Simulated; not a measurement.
# CO2: a point defect seen from the nuclei (Hf on a C site)

How do the nuclei near a point defect see it? The defect is Hf on a C site in CO2 (cell charge 0), first unrelaxed. The cell is a supercell built from a computed entry of the Materials Project. Planned: a single point, then a relaxation, then a check of chi_scale with xc, then r2SCAN.

Program: an electronic-structure code. Level of theory: DFT, PBE, plane-wave PAW, default files, scalar-relativistic, as far as a step names no other. These are calculated values, not measurements.

**1. The structure to begin with**

It takes space group R-3 (No. 148, trigonal). The conventional cell has a = 9.783 Å, b = 9.783 Å, c = 24.311 Å, α = 90.00°, β = 90.00°, γ = 120.00°. Around Hf (site symmetry -3) lie 2 O at 1.17 Å. C (site symmetry -3) is surrounded by 2 O at 1.17 Å. C (site symmetry 3) has 2 O at 1.17 Å as nearest neighbours. C (site symmetry 1) is surrounded by 2 O at 1.17 Å. O (site symmetry 3) is surrounded by 1 C at 1.17 Å. O (site symmetry 3) is surrounded by 1 Hf at 1.17 Å. Only part of the 13 independent sites is listed.

Structure file:

```cif
data_structure
_symmetry_space_group_name_H-M 'P 1'
_symmetry_Int_Tables_number 1
_cell_length_a 9.8780
_cell_length_b 9.8780
_cell_length_c 9.8780
_cell_angle_alpha 59.368
_cell_angle_beta 59.368
_cell_angle_gamma 59.368
_cell_volume 671.74
loop_
_atom_site_label
_atom_site_type_symbol
_atom_site_fract_x
_atom_site_fract_y
_atom_site_fract_z
_atom_site_occupancy
Hf1 Hf 0.00000 0.00000 0.00000 1
C1 C 0.50000 0.50000 0.50000 1
C2 C 0.25000 0.25000 0.25000 1
C3 C 0.75000 0.75000 0.75000 1
C4 C 0.12712 0.87500 0.62288 1
C5 C 0.62712 0.37500 0.12288 1
C6 C 0.87500 0.62288 0.12712 1
C7 C 0.37500 0.12288 0.62712 1
C8 C 0.62288 0.12712 0.87500 1
C9 C 0.12288 0.62712 0.37500 1
C10 C 0.87712 0.37288 0.62500 1
C11 C 0.37712 0.87288 0.12500 1
C12 C 0.37288 0.62500 0.87712 1
C13 C 0.87288 0.12500 0.37712 1
C14 C 0.62500 0.87712 0.37288 1
C15 C 0.12500 0.37712 0.87288 1
O1 O 0.45200 0.45200 0.45200 1
O2 O 0.95200 0.95200 0.95200 1
O3 O 0.20200 0.20200 0.20200 1
O4 O 0.70200 0.70200 0.70200 1
O5 O 0.04800 0.04800 0.04800 1
O6 O 0.54800 0.54800 0.54800 1
O7 O 0.29800 0.29800 0.29800 1
O8 O 0.79800 0.79800 0.79800 1
O9 O 0.08231 0.02057 0.57799 1
O10 O 0.58231 0.52057 0.07799 1
O11 O 0.02057 0.57799 0.08231 1
O12 O 0.52057 0.07799 0.58231 1
O13 O 0.57799 0.08231 0.02057 1
O14 O 0.07799 0.58231 0.52057 1
O15 O 0.33231 0.82799 0.27057 1
O16 O 0.83231 0.32799 0.77057 1
O17 O 0.82799 0.27057 0.33231 1
O18 O 0.32799 0.77057 0.83231 1
O19 O 0.27057 0.33231 0.82799 1
O20 O 0.77057 0.83231 0.32799 1
O21 O 0.41769 0.47943 0.92201 1
O22 O 0.91769 0.97943 0.42201 1
O23 O 0.47943 0.92201 0.41769 1
O24 O 0.97943 0.42201 0.91769 1
O25 O 0.92201 0.41769 0.47943 1
O26 O 0.42201 0.91769 0.97943 1
O27 O 0.16769 0.67201 0.22943 1
O28 O 0.66769 0.17201 0.72943 1
O29 O 0.67201 0.22943 0.16769 1
O30 O 0.17201 0.72943 0.66769 1
O31 O 0.22943 0.16769 0.67201 1
O32 O 0.72943 0.66769 0.17201 1
```

Atom 1 of the input is the impurity.

**2. First run, atoms as given**

Contents of input.yaml:

```yaml
crystal:
  lattice:
    - [-4.8917483997, -2.8242522554, 8.1036539934]
    - [4.8917483997, -2.8242522554, 8.1036539934]
    - [0.0, 5.6485045107, 8.1036539934]
  atoms:
    - { symbol: Hf, position: [0.0, 0.0, 0.0] }
    - { symbol: C, position: [0.5, 0.5, 0.5] }
    - { symbol: C, position: [0.25, 0.25, 0.25] }
    - { symbol: C, position: [0.75, 0.75, 0.75] }
    - { symbol: C, position: [0.12711746, 0.875, 0.62288254] }
    - { symbol: C, position: [0.62711746, 0.375, 0.12288254] }
    - { symbol: C, position: [0.875, 0.62288254, 0.12711746] }
    - { symbol: C, position: [0.375, 0.12288254, 0.62711746] }
    - { symbol: C, position: [0.62288254, 0.12711746, 0.875] }
    - { symbol: C, position: [0.12288254, 0.62711746, 0.375] }
    - { symbol: C, position: [0.87711746, 0.37288254, 0.625] }
    - { symbol: C, position: [0.37711746, 0.87288254, 0.125] }
    - { symbol: C, position: [0.37288254, 0.625, 0.87711746] }
    - { symbol: C, position: [0.87288254, 0.125, 0.37711746] }
    - { symbol: C, position: [0.625, 0.87711746, 0.37288254] }
    - { symbol: C, position: [0.125, 0.37711746, 0.87288254] }
    - { symbol: O, position: [0.452003835, 0.452003835, 0.452003835] }
    - { symbol: O, position: [0.952003835, 0.952003835, 0.952003835] }
    - { symbol: O, position: [0.202003835, 0.202003835, 0.202003835] }
    - { symbol: O, position: [0.702003835, 0.702003835, 0.702003835] }
    - { symbol: O, position: [0.047996165, 0.047996165, 0.047996165] }
    - { symbol: O, position: [0.547996165, 0.547996165, 0.547996165] }
    - { symbol: O, position: [0.297996165, 0.297996165, 0.297996165] }
    - { symbol: O, position: [0.797996165, 0.797996165, 0.797996165] }
    - { symbol: O, position: [0.082308455, 0.020571125, 0.577985835] }
    - { symbol: O, position: [0.582308455, 0.520571125, 0.077985835] }
    - { symbol: O, position: [0.020571125, 0.577985835, 0.082308455] }
    - { symbol: O, position: [0.520571125, 0.077985835, 0.582308455] }
    - { symbol: O, position: [0.577985835, 0.082308455, 0.020571125] }
    - { symbol: O, position: [0.077985835, 0.582308455, 0.520571125] }
    - { symbol: O, position: [0.332308455, 0.827985835, 0.270571125] }
    - { symbol: O, position: [0.832308455, 0.327985835, 0.770571125] }
    - { symbol: O, position: [0.827985835, 0.270571125, 0.332308455] }
    - { symbol: O, position: [0.327985835, 0.770571125, 0.832308455] }
    - { symbol: O, position: [0.270571125, 0.332308455, 0.827985835] }
    - { symbol: O, position: [0.770571125, 0.832308455, 0.327985835] }
    - { symbol: O, position: [0.417691545, 0.479428875, 0.922014165] }
    - { symbol: O, position: [0.917691545, 0.979428875, 0.422014165] }
    - { symbol: O, position: [0.479428875, 0.922014165, 0.417691545] }
    - { symbol: O, position: [0.979428875, 0.422014165, 0.917691545] }
    - { symbol: O, position: [0.922014165, 0.417691545, 0.479428875] }
    - { symbol: O, position: [0.422014165, 0.917691545, 0.979428875] }
    - { symbol: O, position: [0.167691545, 0.672014165, 0.229428875] }
    - { symbol: O, position: [0.667691545, 0.172014165, 0.729428875] }
    - { symbol: O, position: [0.672014165, 0.229428875, 0.167691545] }
    - { symbol: O, position: [0.172014165, 0.729428875, 0.667691545] }
    - { symbol: O, position: [0.229428875, 0.167691545, 0.672014165] }
    - { symbol: O, position: [0.729428875, 0.667691545, 0.172014165] }
kpoints:
  mp_grid: { grid: [3, 3, 3] }
scf:
  occupations: { method: fermi_dirac, width: 0.01 }
hamiltonian:
  xc: pbe
  pseudopotentials: { kind: paw }
output:
  forces: true
  stress: true
  populations: true
  efg:
    quadrupole_moments_barn: { Hf: 3.365, O: -0.02558 }
    contact_densities: true
```

Started as:

```sh
$ dft run input.yaml --threads 1 --pin off --max-ram 3072MiB --backend cpu --events-out ev --progress --plain --runs-dir out
```

Output:

```text
Warning: RAYON_NUM_THREADS=1 ignored (pool sized by the plan → 1); use --threads N
Hf: output.efg is read without spin–orbit coupling, which moves field gradients at and beside such atoms by some per cent and up to a factor of two; PAW files take it under magnetization.noncollinear and magnetization.spin_orbit
Engine: dft, aarch64-unknown-linux-gnu
Pseudopotentials: kind: paw
Pseudopotential: Hf, paw, valence charge 26, recommended cutoff 420 eV (normal), Hf.paw
Pseudopotential: C, paw, valence charge 4, recommended cutoff 420 eV (normal), C.paw
Pseudopotential: O, paw, valence charge 6, recommended cutoff 420 eV (normal), O.paw
Functional definition: PBE
  parameter kappa = 0.804
  parameter beta = 0.06672455060314922
  exchange = pbe_x(kappa = kappa, mu = beta*pi^2/3)
  correlation = pbe_c(beta = beta)
Crystal: 48 atoms, lattice volume = 671.738 Å³
Basis set: ecut = 420 eV, 13161 PW (Γ), exchange–correlation on 144×144×144 points (8 copies of the dense FFT grid, shifted against one another)
Bands: 187, of which v1, the nominal top of the filled ones, is band 139 counted from 1 (138 counted from 0)
Symmetry: 6 space group operations
Space group: R-3 (ITA 148), of the structure as read, at distance tolerance 8.8e-5 Å
k-points: 6 of 27
Non-local potential: Hf, projectors of the file, l = 0: 3, l = 1: 2, l = 2: 2, l = 3: 3
Non-local potential: C, projectors of the file, l = 0: 2, l = 1: 2, l = 2: 1
Non-local potential: O, projectors of the file, l = 0: 2, l = 1: 2, l = 2: 1
PAW form: soft (Blöchl's): semilocal exchange-correlation on the pseudo side does not see the compensation charge
PAW one-centre angular grid: Hf, 590 points (default); XC on 64 Gauss nodes
PAW one-centre angular grid: C, 110 points (default); XC on 64 Gauss nodes
PAW one-centre angular grid: O, 110 points (default); XC on 64 Gauss nodes
Initial density: superposition of atomic densities (neutral atoms: chi_scale 0, normalization atom), corrected by the library's trained network
Initial wavefunctions: pseudopotential atomic-orbital guess
Functional: x = pbe(κ = 0.804, μ = 0.2195149727645171), c = pbe(β = 0.06672455060314922)
SCF iter   1: F=—  HF=-37621.105405 eV  |F-HF|=—  |Δ(HF+E_count)|=         —  Δρ=1.68e-1  dr2=1.98e2  ethr=1.77e-3  ⟨swp⟩=6.0  Hψ=5785  notcnv=0  defer=15
preconditioner: auto → LDOS  [metal: Δε(μ)=0.005 eV  Ē_g=14.084 eV  σ=0.010 eV  W_gap=0.13  n_scr=156 (ndim 8)  ℏωp=22.5 eV  f_vac=0.181  D(μ)=84.74/eV (n_scr^D=1242)  β→1.0]
SCF iter   2: F=—  HF=-37620.914989 eV  |F-HF|=—  |Δ(HF+E_count)|=   1.90e-1  Δρ=1.22e-1  dr2=6.62e1  ethr=1.77e-3  ⟨swp⟩=5.0  Hψ=3933  notcnv=0  defer=237
SCF iter   3: F=—  HF=-37586.126315 eV  |F-HF|=—  |Δ(HF+E_count)|=    3.48e1  Δρ=7.59e-2  dr2=2.90e1  ethr=1.77e-3  ⟨swp⟩=5.0  Hψ=4295  notcnv=0  defer=222
[... 18 lines left out ...]
SCF iter  22: F=—  HF=-37575.935674 eV  |F-HF|=—  |Δ(HF+E_count)|=   5.21e-8  Δρ=6.88e-6  dr2=5.08e-7  ethr=2.75e-10  ⟨swp⟩=2.0  Hψ=1719  notcnv=0  defer=240
SCF iter  23: F=—  HF=-37575.935674 eV  |F-HF|=—  |Δ(HF+E_count)|=   1.33e-7  Δρ=4.69e-6  dr2=2.51e-7  ethr=1.83e-10  ⟨swp⟩=2.0  Hψ=1714  notcnv=0  defer=240
SCF iter  24: F=-37575.935674 eV  HF=-37575.935674 eV  |F-HF|=2.78e-8  |Δ(HF+E_count)|=   2.70e-8  Δρ=3.04e-6  dr2=9.85e-8  ethr=3.60e-11  ⟨swp⟩=16.2  Hψ=7787  notcnv=0
SCF 1 converged in 24 iterations: F = -37575.935674 eV  dr2 = 9.85e-8
SCF converged after 24 iterations
Free energy (F): -37575.935674 eV
Harris-Foulkes:  -37575.935674 eV  (|F-HF|=2.78e-8)
Internal energy: -37575.908960 eV  (E = F + TS)
E sigma→0 (E₀):  -37575.922317 eV
Entropy (-TS):   -0.026713 eV (-0.557 meV/atom)
Fermi energy:    5.767288 eV
--- Per-component energies (eV) ---
[... 14 lines left out ...]
--- Forces (eV/Å), atoms counted from 1 ---
  atom   1  Hf    -0.00000000     0.00000000     0.00000000
  atom   2  C     -0.00000000     0.00000000    -0.00000000
  atom   3  C      0.00000000    -0.00000000     0.06489111
  atom   4  C     -0.00000000     0.00000000    -0.06489111
  atom   5  C     -0.15098644    -0.03214719    -0.11638530
  atom   6  C      0.59834387     0.09215751     0.22364091
[... 42 lines left out ...]
  max |Σ_I F_I| component: 5.65e-14 eV/Å
--- Stress (GPa, compression-positive) ---
        3.105016      -0.000000      -0.000000
        0.000000       3.105016      -0.000000
       -0.000000      -0.000000      76.653971
  P = ⅓ Tr σ = 27.6213 GPa (276.213 kbar)
--- PAW observables at the nuclei: V_zz in 10²¹ V/m², potentials from the cell's mean, atoms counted from 1 ---
  atom   1  Hf V_zz =  +377.434884   η = 0.0000   by run symmetry: allowed   C_q = +30710.1169 MHz
            electrostatic potential = -14167.400500 V   contact ρ = 7528527.842992 e/Å³
  atom   2  C  V_zz =    -2.902579   η = 0.0000   by run symmetry: allowed
            electrostatic potential = -405.772464 V   contact ρ = 869.157097 e/Å³
  atom   3  C  V_zz =    -2.908197   η = 0.0000   by run symmetry: allowed
            electrostatic potential = -405.714314 V   contact ρ = 869.148113 e/Å³
  atom   4  C  V_zz =    -2.908197   η = 0.0000   by run symmetry: allowed
            electrostatic potential = -405.714314 V   contact ρ = 869.148113 e/Å³
  atom   5  C  V_zz =    -2.903200   η = 0.0032   by run symmetry: allowed
            electrostatic potential = -405.559295 V   contact ρ = 869.165532 e/Å³
  atom   6  C  V_zz =    -2.789569   η = 0.1336   by run symmetry: allowed
            electrostatic potential = -405.625520 V   contact ρ = 869.110069 e/Å³
  atom   7  C  V_zz =    -2.903200   η = 0.0032   by run symmetry: allowed
            electrostatic potential = -405.559295 V   contact ρ = 869.165532 e/Å³
  atom   8  C  V_zz =    -2.789569   η = 0.1336   by run symmetry: allowed
            electrostatic potential = -405.625520 V   contact ρ = 869.110069 e/Å³
  atom   9  C  V_zz =    -2.903200   η = 0.0032   by run symmetry: allowed
            electrostatic potential = -405.559295 V   contact ρ = 869.165532 e/Å³
  atom  10  C  V_zz =    -2.789569   η = 0.1336   by run symmetry: allowed
            electrostatic potential = -405.625520 V   contact ρ = 869.110069 e/Å³
  atom  11  C  V_zz =    -2.789569   η = 0.1336   by run symmetry: allowed
            electrostatic potential = -405.625520 V   contact ρ = 869.110069 e/Å³
  atom  12  C  V_zz =    -2.903200   η = 0.0032   by run symmetry: allowed
            electrostatic potential = -405.559295 V   contact ρ = 869.165532 e/Å³
  atom  13  C  V_zz =    -2.789569   η = 0.1336   by run symmetry: allowed
            electrostatic potential = -405.625520 V   contact ρ = 869.110069 e/Å³
  atom  14  C  V_zz =    -2.903200   η = 0.0032   by run symmetry: allowed
            electrostatic potential = -405.559295 V   contact ρ = 869.165532 e/Å³
  atom  15  C  V_zz =    -2.789569   η = 0.1336   by run symmetry: allowed
            electrostatic potential = -405.625520 V   contact ρ = 869.110069 e/Å³
  atom  16  C  V_zz =    -2.903200   η = 0.0032   by run symmetry: allowed
            electrostatic potential = -405.559295 V   contact ρ = 869.165532 e/Å³
  atom  17  O  V_zz =    +7.143252   η = 0.0000   by run symmetry: allowed   C_q = -4.4183 MHz
            electrostatic potential = -614.982157 V   contact ρ = 2159.443089 e/Å³
  atom  18  O  V_zz =   +21.632282   η = 0.0000   by run symmetry: allowed   C_q = -13.3800 MHz
            electrostatic potential = -614.604287 V   contact ρ = 2160.758691 e/Å³
  atom  19  O  V_zz =    +7.208956   η = 0.0000   by run symmetry: allowed   C_q = -4.4589 MHz
            electrostatic potential = -614.918159 V   contact ρ = 2159.294387 e/Å³
  atom  20  O  V_zz =    +7.126986   η = 0.0000   by run symmetry: allowed   C_q = -4.4082 MHz
            electrostatic potential = -614.950977 V   contact ρ = 2159.518718 e/Å³
  atom  21  O  V_zz =   +21.632282   η = 0.0000   by run symmetry: allowed   C_q = -13.3800 MHz
            electrostatic potential = -614.604287 V   contact ρ = 2160.758691 e/Å³
  atom  22  O  V_zz =    +7.143252   η = 0.0000   by run symmetry: allowed   C_q = -4.4183 MHz
            electrostatic potential = -614.982157 V   contact ρ = 2159.443089 e/Å³
  atom  23  O  V_zz =    +7.126986   η = 0.0000   by run symmetry: allowed   C_q = -4.4082 MHz
            electrostatic potential = -614.950977 V   contact ρ = 2159.518718 e/Å³
  atom  24  O  V_zz =    +7.208956   η = 0.0000   by run symmetry: allowed   C_q = -4.4589 MHz
            electrostatic potential = -614.918159 V   contact ρ = 2159.294387 e/Å³
  atom  25  O  V_zz =    +7.088762   η = 0.0106   by run symmetry: allowed   C_q = -4.3846 MHz
            electrostatic potential = -614.749649 V   contact ρ = 2159.490627 e/Å³
  atom  26  O  V_zz =    +6.986074   η = 0.0415   by run symmetry: allowed   C_q = -4.3210 MHz
            electrostatic potential = -614.848094 V   contact ρ = 2159.564793 e/Å³
  atom  27  O  V_zz =    +7.088762   η = 0.0106   by run symmetry: allowed   C_q = -4.3846 MHz
            electrostatic potential = -614.749649 V   contact ρ = 2159.490627 e/Å³
  atom  28  O  V_zz =    +6.986074   η = 0.0415   by run symmetry: allowed   C_q = -4.3210 MHz
            electrostatic potential = -614.848094 V   contact ρ = 2159.564793 e/Å³
  atom  29  O  V_zz =    +7.088762   η = 0.0106   by run symmetry: allowed   C_q = -4.3846 MHz
            electrostatic potential = -614.749649 V   contact ρ = 2159.490627 e/Å³
  atom  30  O  V_zz =    +6.986074   η = 0.0415   by run symmetry: allowed   C_q = -4.3210 MHz
            electrostatic potential = -614.848094 V   contact ρ = 2159.564793 e/Å³
  atom  31  O  V_zz =    +7.048511   η = 0.0343   by run symmetry: allowed   C_q = -4.3597 MHz
            electrostatic potential = -614.774026 V   contact ρ = 2159.525125 e/Å³
  atom  32  O  V_zz =    +7.320181   η = 0.0795   by run symmetry: allowed   C_q = -4.5277 MHz
            electrostatic potential = -614.718051 V   contact ρ = 2159.483018 e/Å³
  atom  33  O  V_zz =    +7.048511   η = 0.0343   by run symmetry: allowed   C_q = -4.3597 MHz
            electrostatic potential = -614.774026 V   contact ρ = 2159.525125 e/Å³
  atom  34  O  V_zz =    +7.320181   η = 0.0795   by run symmetry: allowed   C_q = -4.5277 MHz
            electrostatic potential = -614.718051 V   contact ρ = 2159.483018 e/Å³
  atom  35  O  V_zz =    +7.048511   η = 0.0343   by run symmetry: allowed   C_q = -4.3597 MHz
            electrostatic potential = -614.774026 V   contact ρ = 2159.525125 e/Å³
  atom  36  O  V_zz =    +7.320181   η = 0.0795   by run symmetry: allowed   C_q = -4.5277 MHz
            electrostatic potential = -614.718051 V   contact ρ = 2159.483018 e/Å³
  atom  37  O  V_zz =    +6.986074   η = 0.0415   by run symmetry: allowed   C_q = -4.3210 MHz
            electrostatic potential = -614.848094 V   contact ρ = 2159.564793 e/Å³
  atom  38  O  V_zz =    +7.088762   η = 0.0106   by run symmetry: allowed   C_q = -4.3846 MHz
            electrostatic potential = -614.749649 V   contact ρ = 2159.490627 e/Å³
  atom  39  O  V_zz =    +6.986074   η = 0.0415   by run symmetry: allowed   C_q = -4.3210 MHz
            electrostatic potential = -614.848094 V   contact ρ = 2159.564793 e/Å³
  atom  40  O  V_zz =    +7.088762   η = 0.0106   by run symmetry: allowed   C_q = -4.3846 MHz
            electrostatic potential = -614.749649 V   contact ρ = 2159.490627 e/Å³
  atom  41  O  V_zz =    +6.986074   η = 0.0415   by run symmetry: allowed   C_q = -4.3210 MHz
            electrostatic potential = -614.848094 V   contact ρ = 2159.564793 e/Å³
  atom  42  O  V_zz =    +7.088762   η = 0.0106   by run symmetry: allowed   C_q = -4.3846 MHz
            electrostatic potential = -614.749649 V   contact ρ = 2159.490627 e/Å³
  atom  43  O  V_zz =    +7.320181   η = 0.0795   by run symmetry: allowed   C_q = -4.5277 MHz
            electrostatic potential = -614.718051 V   contact ρ = 2159.483018 e/Å³
  atom  44  O  V_zz =    +7.048511   η = 0.0343   by run symmetry: allowed   C_q = -4.3597 MHz
            electrostatic potential = -614.774026 V   contact ρ = 2159.525125 e/Å³
  atom  45  O  V_zz =    +7.320181   η = 0.0795   by run symmetry: allowed   C_q = -4.5277 MHz
            electrostatic potential = -614.718051 V   contact ρ = 2159.483018 e/Å³
  atom  46  O  V_zz =    +7.048511   η = 0.0343   by run symmetry: allowed   C_q = -4.3597 MHz
            electrostatic potential = -614.774026 V   contact ρ = 2159.525125 e/Å³
  atom  47  O  V_zz =    +7.320181   η = 0.0795   by run symmetry: allowed   C_q = -4.5277 MHz
            electrostatic potential = -614.718051 V   contact ρ = 2159.483018 e/Å³
  atom  48  O  V_zz =    +7.048511   η = 0.0343   by run symmetry: allowed   C_q = -4.3597 MHz
            electrostatic potential = -614.774026 V   contact ρ = 2159.525125 e/Å³
--- Band table (eV; the first three rows and the last of 6) ---
[... 4 lines left out ...]
--- Löwdin populations: 48 sites ---
  site symbol       q [e]
[... 48 lines left out ...]
  spilling = 0.013972 (of n_electrons = 278.000000)
```

Wall time 4.3 min (1 thread of Arm Neoverse V1, shared host); peak memory 1.4 GiB.

The run ends with no gap over 0.1 eV on the mesh, largest force 132.337 eV/Å, pressure 27.6 GPa.

The printed gradients, by site: 11 of 13, those nearest the defect, the farthest of each element and the two largest gradients.

```tsv
site	atoms	distance from the defect (Å)	V_zz (10²¹ V/m²)	η	C_Q (MHz)
Hf	1	0.00	377.4	0.00	30710 (¹⁷⁷Hf)
O18	18, 21	1.17	21.6	0.00	-13.4 (¹⁷O)
O32	32, 34, 36, 43, …	3.04	7.32	0.08	-4.53 (¹⁷O)
O25	25, 27, 29, 38, …	3.73	7.09	0.01	-4.38 (¹⁷O)
C6	6, 8, 10, 11, …	3.86	-2.79	0.13	–
C5	5, 7, 9, 12, …	3.91	-2.90	0.00	–
O31	31, 33, 35, 44, …	4.41	7.05	0.03	-4.36 (¹⁷O)
O26	26, 28, 30, 37, …	4.82	6.99	0.04	-4.32 (¹⁷O)
O19	19, 24	4.91	7.21	0.00	-4.46 (¹⁷O)
O17	17, 22	6.34	7.14	0.00	-4.42 (¹⁷O)
C2	2	6.95	-2.90	0.00	–
```

V_zz is the principal component of the electric field gradient with the largest magnitude, η = (V_xx − V_yy)/V_zz and C_Q = eQV_zz/h. Nuclear quadrupole moments: year-2017 set (Pyykkö). A dash under C_Q marks elements without a common quadrupolar isotope.

Direction of the V_zz axis (Cartesian unit vector):

```tsv
site	atom	x	y	z
Hf	1	0.00	0.00	1.00
C2	2	0.00	0.00	1.00
C3	3	0.00	0.00	1.00
C5	5	0.80	-0.46	0.39
C6	6	0.80	-0.46	0.39
O17	17	0.00	0.00	1.00
O18	18	0.00	0.00	1.00
O19	19	0.00	0.00	1.00
O20	20	0.00	0.00	1.00
O25	25	0.80	-0.46	0.39
```

(Continued in part 2 of 4.)
